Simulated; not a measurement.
**WF (doublet): PBE, BLYP, r2SCAN, B97M-V, PBE0, B3LYP, wB97M-V over vertical spin and charge gaps, def2-QZVPP**

How well do these functionals follow the top wave-function level for WF (doublet) over vertical spin and charge gaps?

The runs use an electronic-structure code, Gaussian basis; def2-QZVPP, all electrons in the functionals.

Plan: PBE, BLYP, r2SCAN, B97M-V, PBE0, B3LYP, wB97M-V, at charge 0, doublet; charge 0, quartet; charge 1, singlet; charge 1, triplet.

2 further runs of the same task are left out: 2 set aside as unsound or not needed.

**1. The system**

The geometry is a PBE0/def2-TZVP stationary point (not a proven minimum). No spin-orbit coupling is included. Elements past krypton take def2 core potentials.

2 atoms, charge 0, spin multiplicity 2.

Atoms are counted from 1 here; the program's logs count them from 0.

Bond lengths: W1–F2 1.828 Å.

No dispersion term is added; B97M-V, wB97M-V hold VV10 nonlocal correlation. B3LYP takes the VWN-RPA correlation.

The geometry shown and the zero of energy belong to the point charge 0, doublet. The yardstick, UCCSD(T), and other wave-function levels (R restricted, U unrestricted, valence and pair active spaces) come from earlier runs.

**2. PBE, charge 0, doublet**

The input, in.yaml:

```yaml
crystal:
  periodic: [false, false, false]
  atoms:
    - {symbol: W, position_ang: [0.000000, 0.000000, 0.000000]}
    - {symbol: F, position_ang: [0.000000, 0.000000, 1.827922]}
basis:
  gaussian: {orbitals: "def2-QZVPP.json"}
magnetization: {spin_polarized: true, initial_magnetization: 1}
hamiltonian: {xc: {name: PBE}}
output: {orbitals: {seedname: orbitals}}
```

The run is started by

```console
> dft run in.yaml --threads 2 --pin off --events-out ev --progress --plain --max-ram 24576MiB --backend cuda --devices 0, --max-vram 18GiB
```

Log, cut to the lines that bear on the results:

```text
Functional definition: PBE
  name "PBE"
  cite "Perdew, Burke & Ernzerhof, Phys. Rev. Lett. 77, 3865 (1996) doi:10.1103/PhysRevLett.77.3865"
  parent pbe
[...]
606 factors; their error is unknown
[...]
mean field -4539.22803974 eV, -166.8135536613 hartree, gradient 8.6e-6 eV, S^2 2.248561; 0 other end points of the search recorded, 0 dependent functions left out
reference -4539.22807852 eV, -166.8135550864 hartree; 12, 11 occupied and 126, 127 virtual orbitals, 606 factors
Total energy: -4539.22807852 eV, -166.8135550864 hartree
```

It took 15 s on 1 × H100 (card shared with other runs) with 2 threads of AMD EPYC 7R13, shared host; peak host memory 0.8 GiB.

From the report: ⟨S²⟩ of the determinant 2.249 (pure doublet: 0.75). The determinant is far from a pure spin state, so its energy mixes those of several spin states (harmless only where they are near-degenerate, as at dissociation).

**3. PBE, charge 0, quartet**

in.yaml: that of step 2 with these lines changed.

```diff
@@ -7,3 +7,3 @@
   gaussian: {orbitals: "def2-QZVPP.json"}
-magnetization: {spin_polarized: true, initial_magnetization: 1}
+magnetization: {spin_polarized: true, initial_magnetization: 3}
 hamiltonian: {xc: {name: PBE}}
```

The command is unchanged.

Log, cut to the lines that bear on the results:

```text
Functional definition: PBE
  name "PBE"
  cite "Perdew, Burke & Ernzerhof, Phys. Rev. Lett. 77, 3865 (1996) doi:10.1103/PhysRevLett.77.3865"
  parent pbe
[...]
606 factors; their error is unknown
[...]
mean field -4539.68867052 eV, -166.8304815300 hartree, gradient 2.0e-5 eV, S^2 4.180929; 18 other end points of the search recorded, 0 dependent functions left out
reference -4539.68870939 eV, -166.8304829584 hartree; 13, 10 occupied and 125, 128 virtual orbitals, 606 factors
Total energy: -4539.68870939 eV, -166.8304829584 hartree
```

Run time: 11 s. Hardware: 1 × H100 (card shared with other runs) with 2 threads of AMD EPYC 7R13, shared host; peak host memory 0.8 GiB.

From the report: ⟨S²⟩ of the determinant 4.181 (pure quartet: 3.75).

From charge 0, doublet: -10.6 kcal/mol.

**4. PBE, charge 1, singlet**

in.yaml: that of step 3 with these lines changed.

```diff
@@ -7,3 +7,4 @@
   gaussian: {orbitals: "def2-QZVPP.json"}
-magnetization: {spin_polarized: true, initial_magnetization: 3}
+total_charge: 1
+magnetization: {spin_polarized: true, initial_magnetization: 0}
 hamiltonian: {xc: {name: PBE}}
```

Same command.

Log, cut to the lines that bear on the results:

```text
Functional definition: PBE
  name "PBE"
  cite "Perdew, Burke & Ernzerhof, Phys. Rev. Lett. 77, 3865 (1996) doi:10.1103/PhysRevLett.77.3865"
  parent pbe
[...]
606 factors; their error is unknown
[...]
mean field -4530.94915998 eV, -166.5093104418 hartree, gradient 3.1e-6 eV, S^2 1.920814; 10 other end points of the search recorded, 0 dependent functions left out
reference -4530.94919153 eV, -166.5093116009 hartree; 11, 11 occupied and 127, 127 virtual orbitals, 606 factors
Total energy: -4530.94919153 eV, -166.5093116009 hartree
```

Run time: 31 s. Hardware: 1 × H100 (card shared with other runs) with 2 threads of AMD EPYC 7R13, shared host; peak host memory 0.8 GiB.

From the report: ⟨S²⟩ of the determinant 1.921 (pure singlet: 0.00). The determinant is far from a pure spin state, so its energy mixes those of several spin states (harmless only where they are near-degenerate, as at dissociation).

From charge 0, doublet: +190.9 kcal/mol.

**5. PBE, charge 1, triplet**

in.yaml: that of step 4 with these lines changed.

```diff
@@ -8,3 +8,3 @@
 total_charge: 1
-magnetization: {spin_polarized: true, initial_magnetization: 0}
+magnetization: {spin_polarized: true, initial_magnetization: 2}
 hamiltonian: {xc: {name: PBE}}
```

Same command.

Log, cut to the lines that bear on the results:

```text
Functional definition: PBE
  name "PBE"
  cite "Perdew, Burke & Ernzerhof, Phys. Rev. Lett. 77, 3865 (1996) doi:10.1103/PhysRevLett.77.3865"
  parent pbe
[...]
606 factors; their error is unknown
[...]
mean field -4531.28234284 eV, -166.5215546859 hartree, gradient 1.5e-6 eV, S^2 2.973364; 8 other end points of the search recorded, 0 dependent functions left out
reference -4531.28237477 eV, -166.5215558594 hartree; 12, 10 occupied and 126, 128 virtual orbitals, 606 factors
Total energy: -4531.28237477 eV, -166.5215558594 hartree
```

It took 12 s on 1 × H100 (card shared with other runs) with 2 threads of AMD EPYC 7R13, shared host; peak host memory 0.79 GiB.

From the report: ⟨S²⟩ of the determinant 2.973 (pure triplet: 2.00). The determinant is far from a pure spin state, so its energy mixes those of several spin states (harmless only where they are near-degenerate, as at dissociation).

From charge 0, doublet: +183.2 kcal/mol.

**6. BLYP, charge 0, doublet**

The input, in.yaml:

```yaml
crystal:
  periodic: [false, false, false]
  atoms:
    - {symbol: W, position_ang: [0.000000, 0.000000, 0.000000]}
    - {symbol: F, position_ang: [0.000000, 0.000000, 1.827922]}
basis:
  gaussian: {orbitals: "def2-QZVPP.json"}
magnetization: {spin_polarized: true, initial_magnetization: 1}
hamiltonian: {xc: {name: BLYP}}
```

Launched as before.

Log, cut to the lines that bear on the results:

```text
Functional definition: BLYP
  name "BLYP"
  cite "Becke, Phys. Rev. A 38, 3098 (1988) doi:10.1103/PhysRevA.38.3098"
  cite "Lee, Yang & Parr, Phys. Rev. B 37, 785 (1988) doi:10.1103/PhysRevB.37.785"
[...]
606 factors; their error is unknown
[...]
mean field -4540.50183427 eV, -166.8603647469 hartree, gradient 6.2e-6 eV, S^2 2.094732; 5 other end points of the search recorded, 0 dependent functions left out
reference -4540.50208102 eV, -166.8603738146 hartree; 12, 11 occupied and 126, 127 virtual orbitals, 606 factors
Total energy: -4540.50208102 eV, -166.8603738146 hartree
```

It took 22 s on 1 × H100 (card shared with other runs) with 2 threads of AMD EPYC 7R13, shared host; peak host memory 0.82 GiB.

From the report: ⟨S²⟩ of the determinant 2.095 (pure doublet: 0.75). The determinant is far from a pure spin state, so its energy mixes those of several spin states (harmless only where they are near-degenerate, as at dissociation).

**7. BLYP, charge 0, quartet**

in.yaml: that of step 6 with these lines changed.

```diff
@@ -7,3 +7,3 @@
   gaussian: {orbitals: "def2-QZVPP.json"}
-magnetization: {spin_polarized: true, initial_magnetization: 1}
+magnetization: {spin_polarized: true, initial_magnetization: 3}
 hamiltonian: {xc: {name: BLYP}}
```

Launched as before.

Log, cut to the lines that bear on the results:

```text
Functional definition: BLYP
  name "BLYP"
  cite "Becke, Phys. Rev. A 38, 3098 (1988) doi:10.1103/PhysRevA.38.3098"
  cite "Lee, Yang & Parr, Phys. Rev. B 37, 785 (1988) doi:10.1103/PhysRevB.37.785"
[...]
606 factors; their error is unknown
[...]
mean field -4540.90805340 eV, -166.8752930243 hartree, gradient 3.1e-6 eV, S^2 3.875243; 19 other end points of the search recorded, 0 dependent functions left out
reference -4540.90829864 eV, -166.8753020369 hartree; 13, 10 occupied and 125, 128 virtual orbitals, 606 factors
Total energy: -4540.90829864 eV, -166.8753020369 hartree
```

Wall time 12 s (1 × H100 (card shared with other runs) with 2 threads of AMD EPYC 7R13, shared host); peak host memory 0.8 GiB.

From the report: ⟨S²⟩ of the determinant 3.875 (pure quartet: 3.75).

From charge 0, doublet: -9.4 kcal/mol.

**8. BLYP, charge 1, singlet**

in.yaml: that of step 7 with these lines changed.

```diff
@@ -7,3 +7,4 @@
   gaussian: {orbitals: "def2-QZVPP.json"}
-magnetization: {spin_polarized: true, initial_magnetization: 3}
+total_charge: 1
+magnetization: {spin_polarized: true, initial_magnetization: 0}
 hamiltonian: {xc: {name: BLYP}}
```

Same command.

Log, cut to the lines that bear on the results:

```text
Functional definition: BLYP
  name "BLYP"
  cite "Becke, Phys. Rev. A 38, 3098 (1988) doi:10.1103/PhysRevA.38.3098"
  cite "Lee, Yang & Parr, Phys. Rev. B 37, 785 (1988) doi:10.1103/PhysRevB.37.785"
[...]
606 factors; their error is unknown
[...]
mean field -4532.30255260 eV, -166.5590467031 hartree, gradient 2.1e-6 eV, S^2 1.893933; 6 other end points of the search recorded, 0 dependent functions left out
reference -4532.30278689 eV, -166.5590553130 hartree; 11, 11 occupied and 127, 127 virtual orbitals, 606 factors
Total energy: -4532.30278689 eV, -166.5590553130 hartree
```

Run time: 40 s. Hardware: 1 × H100 (card shared with other runs) with 2 threads of AMD EPYC 7R13, shared host; peak host memory 0.81 GiB.

From the report: ⟨S²⟩ of the determinant 1.894 (pure singlet: 0.00). The determinant is far from a pure spin state, so its energy mixes those of several spin states (harmless only where they are near-degenerate, as at dissociation).

From charge 0, doublet: +189.1 kcal/mol.

**9. BLYP, charge 1, triplet**

in.yaml: that of step 8 with these lines changed.

```diff
@@ -8,3 +8,3 @@
 total_charge: 1
-magnetization: {spin_polarized: true, initial_magnetization: 0}
+magnetization: {spin_polarized: true, initial_magnetization: 2}
 hamiltonian: {xc: {name: BLYP}}
```

Launched as before.

Log, cut to the lines that bear on the results:

```text
Functional definition: BLYP
  name "BLYP"
  cite "Becke, Phys. Rev. A 38, 3098 (1988) doi:10.1103/PhysRevA.38.3098"
  cite "Lee, Yang & Parr, Phys. Rev. B 37, 785 (1988) doi:10.1103/PhysRevB.37.785"
[...]
606 factors; their error is unknown
[...]
mean field -4532.56254102 eV, -166.5686011014 hartree, gradient 2.8e-6 eV, S^2 2.955959; 26 other end points of the search recorded, 0 dependent functions left out
reference -4532.56277544 eV, -166.5686097162 hartree; 12, 10 occupied and 126, 128 virtual orbitals, 606 factors
Total energy: -4532.56277544 eV, -166.5686097162 hartree
```

It took 19 s on 1 × H100 (card shared with other runs) with 2 threads of AMD EPYC 7R13, shared host; peak host memory 0.8 GiB.

From the report: ⟨S²⟩ of the determinant 2.956 (pure triplet: 2.00). The determinant is far from a pure spin state, so its energy mixes those of several spin states (harmless only where they are near-degenerate, as at dissociation).

From charge 0, doublet: +183.1 kcal/mol.

**10. r2SCAN, charge 0, doublet**

The input, in.yaml:

```yaml
crystal:
  periodic: [false, false, false]
  atoms:
    - {symbol: W, position_ang: [0.000000, 0.000000, 0.000000]}
    - {symbol: F, position_ang: [0.000000, 0.000000, 1.827922]}
basis:
  gaussian: {orbitals: "def2-QZVPP.json"}
magnetization: {spin_polarized: true, initial_magnetization: 1}
hamiltonian: {xc: {name: r2SCAN}}
```

Launched as before.

Log, cut to the lines that bear on the results:

```text
Functional definition: r2SCAN
  name "r2SCAN"
  cite "Furness, Kaplan, Ning, Perdew & Sun, J. Phys. Chem. Lett. 11, 8208 (2020) doi:10.1021/acs.jpclett.0c02405"
  cite "Furness, Kaplan, Ning, Perdew & Sun, J. Phys. Chem. Lett. 11, 9248 (2020) doi:10.1021/acs.jpclett.0c03077"
  parent r2scan
[...]
606 factors; their error is unknown
[...]
mean field -4540.81620106 eV, -166.8719175132 hartree, gradient 3.8e-6 eV, S^2 2.388252; 22 other end points of the search recorded, 0 dependent functions left out
reference -4540.81622165 eV, -166.8719182700 hartree; 12, 11 occupied and 126, 127 virtual orbitals, 606 factors
Total energy: -4540.81622165 eV, -166.8719182700 hartree
```

It took 27 s on 1 × H100 (card shared with other runs) with 2 threads of AMD EPYC 7R13, shared host; peak host memory 0.83 GiB.

From the report: ⟨S²⟩ of the determinant 2.388 (pure doublet: 0.75). The determinant is far from a pure spin state, so its energy mixes those of several spin states (harmless only where they are near-degenerate, as at dissociation).

**11. r2SCAN, charge 0, quartet**

in.yaml: that of step 10 with these lines changed.

```diff
@@ -7,3 +7,3 @@
   gaussian: {orbitals: "def2-QZVPP.json"}
-magnetization: {spin_polarized: true, initial_magnetization: 1}
+magnetization: {spin_polarized: true, initial_magnetization: 3}
 hamiltonian: {xc: {name: r2SCAN}}
```

The command is unchanged.

Log, cut to the lines that bear on the results:

```text
Functional definition: r2SCAN
  name "r2SCAN"
  cite "Furness, Kaplan, Ning, Perdew & Sun, J. Phys. Chem. Lett. 11, 8208 (2020) doi:10.1021/acs.jpclett.0c02405"
  cite "Furness, Kaplan, Ning, Perdew & Sun, J. Phys. Chem. Lett. 11, 9248 (2020) doi:10.1021/acs.jpclett.0c03077"
  parent r2scan
[...]
606 factors; their error is unknown
[...]
mean field -4541.23066554 eV, -166.8871488019 hartree, gradient 1.7e-5 eV, S^2 4.442657; 17 other end points of the search recorded, 0 dependent functions left out
reference -4541.23068781 eV, -166.8871496202 hartree; 13, 10 occupied and 125, 128 virtual orbitals, 606 factors
Total energy: -4541.23068781 eV, -166.8871496202 hartree
```

It took 11 s on 1 × H100 (card shared with other runs) with 2 threads of AMD EPYC 7R13, shared host; peak host memory 0.83 GiB.

From the report: ⟨S²⟩ of the determinant 4.443 (pure quartet: 3.75). The determinant is far from a pure spin state, so its energy mixes those of several spin states (harmless only where they are near-degenerate, as at dissociation).

From charge 0, doublet: -9.6 kcal/mol.

(Continued in part 2 of 3.)
